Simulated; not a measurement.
**SrEuMgWO6 (F-43m): melt, quench and glass**

Aim: pack the atoms of SrEuMgWO6 (F-43m) at random at 1.22 times the crystal's volume, melt them at 3300 K, quench, and relax to a glass.

Method: DFT PBEsol, scalar-relativistic, plane waves, PAW.

1 further run of the same task is left out (it didn't finish). Runs told in other sessions of the task aren't counted.

## (1) The starting structure

The cell holds 10 atoms (EuMgO6SrW): a = 5.296 Å, b = 5.296 Å, c = 5.296 Å, α = 90.00°, β = 90.00°, γ = 90.00°.

Coordinates:

```
CELL_PARAMETERS angstrom
5.29585 0.00000 0.00000
0.00000 5.29585 0.00000
0.00000 0.00000 5.29585
ATOMIC_POSITIONS crystal
Eu 0.32009 0.87070 0.69439
Mg 0.93839 0.04055 0.01258
O 0.75285 0.46981 0.04172
O 0.14180 0.51499 0.45907
O 0.62861 0.80600 0.35675
O 0.74205 0.24352 0.52293
O 0.04683 0.76069 0.00209
O 0.08576 0.29823 0.94366
Sr 0.47585 0.21179 0.14609
W 0.87520 0.68482 0.63325
```

The host was relaxed before at PBEsol: a = 7.867 Å, b = 7.867 Å, c = 7.867 Å, α = 90.00°, β = 90.00°, γ = 90.00° (conventional cell), 12.174 Å³/atom.

## (2) Relaxing the overlaps of the random packing

File input.yaml:

```yaml
crystal:
  lattice:
    - [5.2958520749, 0.0, 0.0]
    - [0.0, 5.2958520749, 0.0]
    - [0.0, 0.0, 5.2958520749]
  atoms:
    - { symbol: Eu, position: [0.3200937409, 0.8706964322, 0.6943927058], spin: 7.35 }
    - { symbol: Mg, position: [0.9383890261, 0.0405537622, 0.0125783046] }
    - { symbol: O, position: [0.7528525365, 0.4698139255, 0.0417193119] }
    - { symbol: O, position: [0.1418043444, 0.514994021, 0.4590667097] }
    - { symbol: O, position: [0.6286063824, 0.8060017167, 0.3567457553] }
    - { symbol: O, position: [0.7420527024, 0.2435159422, 0.5229265541] }
    - { symbol: O, position: [0.0468302269, 0.7606945023, 0.0020892378] }
    - { symbol: O, position: [0.0857610338, 0.2982259795, 0.9436588698] }
    - { symbol: Sr, position: [0.475845057, 0.2117888736, 0.1460874777] }
    - { symbol: W, position: [0.875202267, 0.6848216963, 0.6332475743] }
basis:
  ecutwfc: 420
kpoints:
  mp_grid: { grid: [1, 1, 1] }
hamiltonian:
  xc: pbesol
scf:
  occupations: { method: gaussian, width: 0.1 }
  lower_state_search: "off"
  convergence: { dr2_threshold: 0.0001 }
output:
  forces: true
  stress: false
  eigenvalues: true
  populations: true
  hubbard: { sites: [{ species: Eu, l: f }] }
magnetization:
  spin_polarized: true
relax:
  adjacent_minimum: "off"
  f_tol: 0.3
  max_steps: 10
```

Run with:

```bash
> dft run input.yaml --threads 8 --pin off --max-ram 14336MiB --backend cpu --events-out ev --progress --plain --runs-dir out
```

What it wrote:

```text
Warning: scf.convergence.dr2_threshold = 1e-4 eV is looser than this run's default, which is 1e-7 eV or tighter. The error in the forces grows as the threshold's square root, so leave the key out unless less accurate forces are enough
Warning: RAYON_NUM_THREADS=8 ignored (pool sized by the plan → 8); use --threads N
Eu: projections on atomic orbitals take those of the free atom [Kr 4d10] 4f7 5s2 5p6 5d0 6s2, of charge +0.00 (hamiltonian.pseudopotentials.projection_atoms); the dataset's partial waves leave at most 1.0e-3 of an orbital's norm unspanned inside its sphere
Engine: dft, aarch64-unknown-linux-gnu
Pseudopotentials: kind: paw
Pseudopotential: Eu, paw, valence charge 17, recommended cutoff 420 eV (normal), Eu.paw
Pseudopotential: Mg, paw, valence charge 10, recommended cutoff 420 eV (normal), Mg.paw
Pseudopotential: O, paw, valence charge 6, recommended cutoff 420 eV (normal), O.paw
Pseudopotential: Sr, paw, valence charge 10, recommended cutoff 420 eV (normal), Sr.paw
Pseudopotential: W, paw, valence charge 14, recommended cutoff 420 eV (normal), W.paw
Functional definition: PBEsol
  exchange = pbesol_x
  correlation = pbesol_c
Crystal: 10 atoms, lattice volume = 148.528 Å³
Basis set: ecut = 420 eV, 2945 PW (Γ), exchange–correlation on 72×72×72 points (8 copies of the dense FFT grid, shifted against one another)
Bands: 58, of which v1, the nominal top of the filled ones, is band 44 counted from 1 (43 counted from 0)
Symmetry: 1 space group operations
Space group: P1 (ITA 1), of the structure as read, at distance tolerance 5.3e-5 Å
Magnetic group: BNS 1.1 (UNI 1), of the structure as read, at distance tolerance 5.3e-5 Å
k-points: 1
Non-local potential: Eu, projectors of the file, l = 0: 3, l = 1: 2, l = 2: 2, l = 3: 3
Non-local potential: Mg, projectors of the file, l = 0: 3, l = 1: 2, l = 2: 1
Non-local potential: O, projectors of the file, l = 0: 2, l = 1: 2, l = 2: 1
Non-local potential: Sr, projectors of the file, l = 0: 3, l = 1: 2, l = 2: 2
Non-local potential: W, projectors of the file, l = 0: 3, l = 1: 2, l = 2: 2, l = 3: 1
PAW form: soft (Blöchl's): semilocal exchange-correlation on the pseudo side does not see the compensation charge
PAW frozen core: Eu, regenerated for the run's functional, and the local potential with it (the file was generated under x = pbe(κ = 0.804, μ = 0.2195149727645171), c = pbe(β = 0.06672455060314922))
PAW frozen core: Mg, regenerated for the run's functional, and the local potential with it (the file was generated under x = pbe(κ = 0.804, μ = 0.2195149727645171), c = pbe(β = 0.06672455060314922))
PAW frozen core: O, regenerated for the run's functional, and the local potential with it (the file was generated under x = pbe(κ = 0.804, μ = 0.2195149727645171), c = pbe(β = 0.06672455060314922))
PAW frozen core: Sr, regenerated for the run's functional, and the local potential with it (the file was generated under x = pbe(κ = 0.804, μ = 0.2195149727645171), c = pbe(β = 0.06672455060314922))
PAW frozen core: W, regenerated for the run's functional, and the local potential with it (the file was generated under x = pbe(κ = 0.804, μ = 0.2195149727645171), c = pbe(β = 0.06672455060314922))
PAW one-centre angular grid: Eu, 590 points (default); XC on 64 Gauss nodes
PAW one-centre angular grid: Mg, 110 points (default); XC on 64 Gauss nodes
PAW one-centre angular grid: O, 110 points (default); XC on 64 Gauss nodes
PAW one-centre angular grid: Sr, 110 points (default); XC on 64 Gauss nodes
PAW one-centre angular grid: W, 590 points (default); XC on 64 Gauss nodes
Initial density: superposition of atomic densities (chi_scale 0.1, normalization cell, long waves kept (reshape's long-wave potential 0.07 eV rms))
Starting moments: Σ|m| = 7.35 μB on 1 of 10 sites
Initial wavefunctions: pseudopotential atomic-orbital guess
Functional: x = pbesol(κ = 0.804, μ = 0.12345679012345678), c = pbesol(β = 0.046)
[... 26 lines left out ...]
SCF iter  21: F=—  HF=-27680.636793 eV  |F-HF|=—  |Δ(HF+E_count)|=   2.24e-3  Δρ=1.46e-3 (↑1.46e-3 ↓6.96e-4)  dr2=5.10e-3  dr2_m=1.01e-3  M=5.000 μB ∫|m|=8.557 μB  β_m=0.70  ethr=3.11e-6  ⟨swp⟩=2.0  Hψ=171  notcnv=0  defer=9
SCF iter  22: F=—  HF=-27680.636938 eV  |F-HF|=—  |Δ(HF+E_count)|=   1.45e-4  Δρ=6.36e-4 (↑6.36e-4 ↓4.46e-4)  dr2=9.73e-4  dr2_m=1.78e-4  M=5.000 μB ∫|m|=8.540 μB  β_m=0.68  ethr=3.11e-6  ⟨swp⟩=1.5  Hψ=128  notcnv=0  defer=9
SCF iter  23: F=—  HF=-27680.636975 eV  |F-HF|=—  |Δ(HF+E_count)|=   3.63e-5  Δρ=7.71e-4 (↑7.71e-4 ↓3.38e-4)  dr2=1.10e-3  dr2_m=2.17e-4  M=5.000 μB ∫|m|=8.534 μB  β_m=0.84  ethr=1.12e-6  ⟨swp⟩=2.0  Hψ=145  notcnv=0  defer=9
SCF iter  24: F=—  HF=-27680.636999 eV  |F-HF|=—  |Δ(HF+E_count)|=   2.48e-5  Δρ=5.54e-4 (↑5.54e-4 ↓1.76e-4)  dr2=5.68e-4  dr2_m=1.04e-4  M=5.000 μB ∫|m|=8.543 μB  β_m=0.92  ethr=1.12e-6  ⟨swp⟩=1.0  Hψ=103  notcnv=0  defer=9
SCF iter  25: F=-27680.636946 eV  HF=-27680.637004 eV  |F-HF|=5.72e-5  |Δ(HF+E_count)|=   4.11e-6  Δρ=1.47e-4 (↑1.47e-4 ↓7.21e-5)  dr2=6.44e-5  dr2_m=5.80e-6  M=5.000 μB ∫|m|=8.558 μB  ethr=1.15e-7  ⟨swp⟩=12.0  Hψ=572  notcnv=0
SCF 1 converged in 25 iterations: F = -27680.636946 eV  dr2 = 6.44e-5
relax step   1: F+E_penalty+E_count = -27680.63694635 eV  Δ(F+E_penalty+E_count) = +0.000e0 eV  max|allowed force component| = 7.343e0 eV/Å  Δτ_max = 0.0000 Å  (25 SCF iters, accepted)
[... 38 lines left out ...]
relax step   2: F+E_penalty+E_count = -27684.77894430 eV  Δ(F+E_penalty+E_count) = -4.142e0 eV  max|allowed force component| = 6.967e0 eV/Å  Δτ_max = 0.1975 Å  (30 SCF iters, accepted)
[... 53 lines left out ...]
relax step   5: F+E_penalty+E_count = -27694.01473400 eV  Δ(F+E_penalty+E_count) = -2.452e0 eV  max|allowed force component| = 3.659e0 eV/Å  Δτ_max = 0.1950 Å  (9 SCF iters, accepted)
[... 79 lines left out ...]
relax step  10: F+E_penalty+E_count = -27697.69034620 eV  Δ(F+E_penalty+E_count) = -1.401e-1 eV  max|allowed force component| = 3.471e-1 eV/Å  Δτ_max = 0.1197 Å  (11 SCF iters, accepted)
Step failed. What follows is not a result of the run: it is the report of the last solve that finished, which converged after 11 SCF iterations.
Magnetization: 7.0000 μB (47.0000 up, 40.0000 down)
Absolute magnetization: 7.1590 μB (∫|ρ↑−ρ↓|, with the PAW one-centre terms)
Spin contamination: 0.0175 ħ² per cell (⟨S²⟩ above its minimum at these occupations)
Per-site moments (μB) at R_I (Å): [(6.230963818308679, 0.9091830075668411), (0.006353701450446856, 0.7746300848565698), (0.015822448284296044, 0.7880585301908368), (-0.01252258564305309, 0.7602813431532635), (-0.0030414033028162697, 0.737877389197766), (0.004753816068229264, 0.7632348983252539), (-0.01962111525846597, 0.7746300848565698), (-0.021344238970959897, 0.7855584061730263), (0.010368500606782858, 0.9313535773055447), (0.01836225420958299, 0.737877389197766)]
Free energy (F): -27697.690346 eV
Harris-Foulkes:  -27697.690420 eV  (|F-HF|=7.35e-5)
Internal energy: -27697.661750 eV  (E = F + TS)
E sigma→0 (E₀):  -27697.676048 eV
Entropy (-TS):   -0.028597 eV (-2.860 meV/atom)
Fermi energy:    9.790103 eV
--- Per-component energies (eV) ---
  E_band       = -694.515009
  E_kinetic    = 2189.696044
  E_local      = -8110.981677  (includes V_loc(G=0)·N_el)
  E_nonlocal   = 1049.634294
  E_hartree    = 3002.549277
  E_xc         = -1086.138164
  E_vxc        = -1210.237320  (∫ρ·V_xc dr)
  E_paw        = -18552.703625  (= ΣΔE_a)
  E_vpaw       = -618.153662  (= ΣTr[D̂ρ^β])
  E_aug_tail   = 0.014667  (compensation charges beyond the density's cutoff)
  E_ewald      = -6190.946125
  E_core_change = 1.213560  (= ΣΔE_core)
  E_smearing   = -0.028597  (= −TS)
  E_closure    = -0.000000  (closes the sum)
  Σ components = -27697.690346   (vs F -27697.690346, Δ=0.00e0)
--- Forces (eV/Å), atoms counted from 1 ---
  atom   1  Eu     0.33334206     0.11180530     0.07464757
  atom   2  Mg     0.24239412    -0.16406703     0.34726538
  atom   3  O     -0.24863400    -0.10160027    -0.06295804
  atom   4  O     -0.11189614    -0.00445764    -0.03365274
  atom   5  O      0.02259581     0.04958974     0.02128595
  atom   6  O      0.15753215     0.23662001    -0.06786259
  atom   7  O     -0.27276944    -0.20155793    -0.03498738
  atom   8  O     -0.09516832     0.23154988     0.14608362
  atom   9  Sr     0.15064027    -0.18231481    -0.14934606
  atom  10  W     -0.17780416     0.02159435    -0.23854501
  max |Σ_I F_I| component: 2.84e-3 eV/Å
--- Band table (eV) ---
[... 2 lines left out ...]
End of that report.
Error: geometry relaxation did not converge after 10 steps: max|allowed force component| = 3.47e-1 eV/Å (threshold 3.0e-1). Raise `relax.max_steps` over both its present limit and 10, loosen `relax.f_tol`, or start from a geometry closer to equilibrium. Where this run's directory can be resumed (`checkpoint.write`), a resume goes on for up to `relax.max_steps` more
```

It took 8.4 s on 8 threads of Arm Neoverse V2, shared host; peak memory 0.44 GiB.

The steps of the relaxation:

| step | energy from step 1 (eV/cell) | largest force component (eV/Å) |
| --- | --- | --- |
| 1 | 0.0000 | 7.3432 |
| 2 | -4.1420 | 6.9672 |
| 3 | -7.9648 | 8.0439 |
| 4 | -10.9253 | 3.4950 |
| 5 | -13.3778 | 3.6589 |
| 6 | -14.8777 | 2.0702 |
| 7 | -15.8447 | 1.8150 |
| 8 | -16.5326 | 0.7068 |
| 9 | -16.9133 | 0.7998 |
| 10 | -17.0534 | 0.3471 |

Step 1 is the start. After 10 steps the program gave up without meeting its thresholds.

The atom that moved most is Sr9, by 1.12 Å.

## (3) The hot run at 3300 K

File input.yaml:

```yaml
crystal:
  lattice:
    - [5.2958520749, 0.0, 0.0]
    - [0.0, 5.2958520749, 0.0]
    - [0.0, 0.0, 5.2958520749]
  atoms:
    - { symbol: Eu, position: [0.3585113355, 0.8805938939, 0.7343535932], spin: 7.35 }
    - { symbol: Mg, position: [0.8910437704, 0.1123182807, -0.0078404758] }
    - { symbol: O, position: [0.7036378561, 0.4298860632, -0.0475474006] }
    - { symbol: O, position: [0.1419357998, 0.6455865745, 0.4673400928] }
    - { symbol: O, position: [0.6450006442, 0.7033670781, 0.45855095] }
    - { symbol: O, position: [0.826510057, 0.2086021257, 0.5205307779] }
    - { symbol: O, position: [-0.0239704581, 0.7803818803, -0.0991328671] }
    - { symbol: O, position: [0.2071124692, 0.2405590228, 0.87828926] }
    - { symbol: Sr, position: [0.3911153429, 0.3680450232, 0.2608337583] }
    - { symbol: W, position: [0.8665404424, 0.5317669301, 0.6471347673] }
basis:
  ecutwfc: 420
kpoints:
  mp_grid: { grid: [1, 1, 1] }
hamiltonian:
  xc: pbesol
scf:
  occupations: { method: gaussian, width: 0.1 }
  lower_state_search: "off"
  convergence: { dr2_threshold: 1.0e-06 }
output:
  forces: true
  stress: true
  eigenvalues: true
  populations: true
magnetization:
  spin_polarized: true
md:
  timestep: 2.0
  n_steps: 240
  ensemble: nvt_langevin
  friction: 0.04
  temperature: 3300
  initial_velocities: maxwell_boltzmann
  seed: 223245
```

Run with:

```bash
> dft run input.yaml --threads 8 --pin off --max-ram 14336MiB --backend cpu --events-out ev --progress --plain --runs-dir out
```

What it wrote, shortened:

```text
Warning: md: disabling space-group detection — thermal motion breaks the input geometry's symmetry, so no spatial operation reduces the k-mesh or symmetrises the density; time reversal is kept, so that k and −k are solved as one point where they differ and the mesh holds both, and exact [...]
Warning: scf.convergence.dr2_threshold = 1e-6 eV is looser than this run's default, which is 1e-7 eV or tighter. The error in the forces grows as the threshold's square root, so leave the key out unless less accurate forces are enough
Warning: output.stress: scf.convergence.dr2_threshold = 1e-6 eV is looser than the 1e-9 eV advised for a printed stress (1e-10 eV for each atom of the cell: 10). What an SCF threshold leaves in a stress goes as its square root, and in the free energy as the threshold itself, and one [...]
Warning: RAYON_NUM_THREADS=8 ignored (pool sized by the plan → 8); use --threads N
[...]
md step     4: t =     8.00 fs  T =  2924.8 K  F+E_penalty+E_count = -27696.57624730 eV  E_kin = 3.780542 eV  P_inst = 7.7223 GPa  (11 SCF iters)
[...]
md step     8: t =    16.00 fs  T =  2320.1 K  F+E_penalty+E_count = -27695.03696630 eV  E_kin = 2.998899 eV  P_inst = 13.4280 GPa  (12 SCF iters)
[...]
md step    12: t =    24.00 fs  T =  3400.2 K  F+E_penalty+E_count = -27695.35518946 eV  E_kin = 4.395095 eV  P_inst = 8.6343 GPa  (13 SCF iters)
[...]
md step    16: t =    32.00 fs  T =  2534.0 K  F+E_penalty+E_count = -27695.09330729 eV  E_kin = 3.275401 eV  P_inst = 2.3732 GPa  (10 SCF iters)
md step    17: t =    34.00 fs  T =  2916.4 K  F+E_penalty+E_count = -27694.80327995 eV  E_kin = 3.769700 eV  P_inst = 3.3436 GPa  (9 SCF iters)
md step    18: t =    36.00 fs  T =  2588.5 K  F+E_penalty+E_count = -27694.44777318 eV  E_kin = 3.345947 eV  P_inst = 3.9083 GPa  (10 SCF iters)
```

## (4) The log goes on: melt, thermostat set to 3300 K

Output, continued, shortened:

```text
md step    19: t =    38.00 fs  T =  2495.2 K  F+E_penalty+E_count = -27694.15678150 eV  E_kin = 3.225264 eV  P_inst = 4.1737 GPa  (9 SCF iters)
[...]
md step    49: t =    98.00 fs  T =  1472.5 K  F+E_penalty+E_count = -27695.04568475 eV  E_kin = 1.903328 eV  P_inst = 1.1815 GPa  (10 SCF iters)
[...]
md step    79: t =   158.00 fs  T =  2606.7 K  F+E_penalty+E_count = -27695.46974905 eV  E_kin = 3.369432 eV  P_inst = 3.2277 GPa  (10 SCF iters)
[...]
md step   139: t =   278.00 fs  T =  2173.4 K  F+E_penalty+E_count = -27693.66407870 eV  E_kin = 2.809360 eV  P_inst = 6.9314 GPa  (11 SCF iters)
md step   140: t =   280.00 fs  T =  2610.9 K  F+E_penalty+E_count = -27693.72056966 eV  E_kin = 3.374786 eV  P_inst = 9.6157 GPa  (12 SCF iters)
md step   141: t =   282.00 fs  T =  2863.6 K  F+E_penalty+E_count = -27693.81196946 eV  E_kin = 3.701445 eV  P_inst = 12.5337 GPa  (12 SCF iters)
```

## (5) More of the same log: melt, thermostat set to 3300 K

Output, continued, shortened:

```text
md step   142: t =   284.00 fs  T =  3053.2 K  F+E_penalty+E_count = -27693.85656467 eV  E_kin = 3.946541 eV  P_inst = 15.5183 GPa  (12 SCF iters)
[...]
md step   166: t =   332.00 fs  T =  3767.2 K  F+E_penalty+E_count = -27695.64948073 eV  E_kin = 4.869468 eV  P_inst = 5.6523 GPa  (11 SCF iters)
[...]
--- Löwdin populations: 10 sites ---
  site symbol       q [e]    m [muB]
     0     Eu     16.7768     6.7607
     1     Mg      8.3929     0.0548
     2      O      7.0098    -0.0302
     3      O      6.6905    -0.0041
     4      O      6.6617    -0.0250
     5      O      6.8367     0.0101
     6      O      6.6773    -0.0120
     7      O      6.7754     0.0221
     8     Sr      8.2061     0.0450
     9      W     12.2979     0.1057
  spilling = 0.007757 (of n_electrons = 87.000000)
```

Run time: 2.4 min. Hardware: 8 threads of Arm Neoverse V2, shared host; peak memory 0.43 GiB.

## (6) What the atoms did

One step in 18; energies are changes from step 0; msd is the mean square displacement from the start, the centre of mass held:

| time (fs) | T (K) | potential energy change (meV/atom) | pressure (GPa) | msd Mg (Å²) | msd O (Å²) | msd Sr (Å²) | msd Eu (Å²) |
| --- | --- | --- | --- | --- | --- | --- | --- |
| 0.0 | 2970 | 0.0 | 8.5 | 0.000 | 0.000 | 0.000 | 0.000 |
| 36.0 | 2589 | 324.3 | 3.9 | 0.071 | 0.258 | 0.079 | 0.014 |
| 72.0 | 2059 | 463.8 | 5.1 | 0.184 | 0.416 | 0.135 | 0.013 |
| 108.0 | 3614 | 235.9 | 3.0 | 0.494 | 0.428 | 0.022 | 0.003 |
| 144.0 | 3329 | 305.2 | 13.8 | 0.053 | 0.629 | 0.091 | 0.070 |
| 180.0 | 3803 | 131.6 | -1.2 | 0.005 | 0.663 | 0.129 | 0.138 |
| 216.0 | 3985 | 227.8 | 4.1 | 0.092 | 0.978 | 0.069 | 0.247 |
| 252.0 | 3789 | 214.6 | 10.8 | 0.249 | 0.796 | 0.078 | 0.216 |
| 288.0 | 2867 | 359.6 | 18.4 | 0.496 | 1.044 | 0.130 | 0.101 |
| 324.0 | 3257 | 102.8 | 3.7 | 1.188 | 0.913 | 0.041 | 0.046 |
| 360.0 | 1867 | 373.0 | 8.2 | 2.257 | 1.203 | 0.159 | 0.079 |
| 396.0 | 2773 | 277.1 | 1.3 | 2.656 | 0.928 | 0.266 | 0.181 |
| 432.0 | 2650 | 181.5 | 5.9 | 1.287 | 0.795 | 0.364 | 0.268 |
| 468.0 | 2771 | 285.3 | 13.8 | 0.755 | 0.927 | 0.251 | 0.245 |
| 480.0 | 4591 | 188.9 | 5.2 | 0.730 | 0.874 | 0.270 | 0.211 |

time (fs), T (K) and a bar:
```
      0.0       2970 ##############
     20.0       2913 #############
     42.0       2268 #######
     62.0       1568 
     84.0       4358 ###########################
    104.0       3367 #################
    126.0       3926 #######################
    146.0       3755 #####################
    166.0       2574 ##########
    188.0       4066 ########################
    208.0       3362 #################
    230.0       3469 ##################
    250.0       3332 #################
    272.0       3461 ##################
    292.0       4675 ##############################
    314.0       4094 ########################
    334.0       3970 #######################
    354.0       3024 ##############
    376.0       3491 ###################
    396.0       2773 ############
    418.0       2858 ############
    438.0       2754 ###########
    460.0       2981 ##############
    480.0       4591 #############################
```

Pair distribution over the second half of the run:

| r (Å) | g O–O |
| --- | --- |
| 0.68 | 0.00 |
| 0.84 | 0.00 |
| 1.00 | 0.00 |
| 1.16 | 0.00 |
| 1.32 | 0.00 |
| 1.48 | 0.00 |
| 1.64 | 0.00 |
| 1.80 | 0.00 |
| 1.96 | 0.02 |
| 2.12 | 0.19 |
| 2.28 | 0.62 |
| 2.44 | 1.00 |
| 2.60 | 1.83 |

(Part 1 of 4 ends here.)
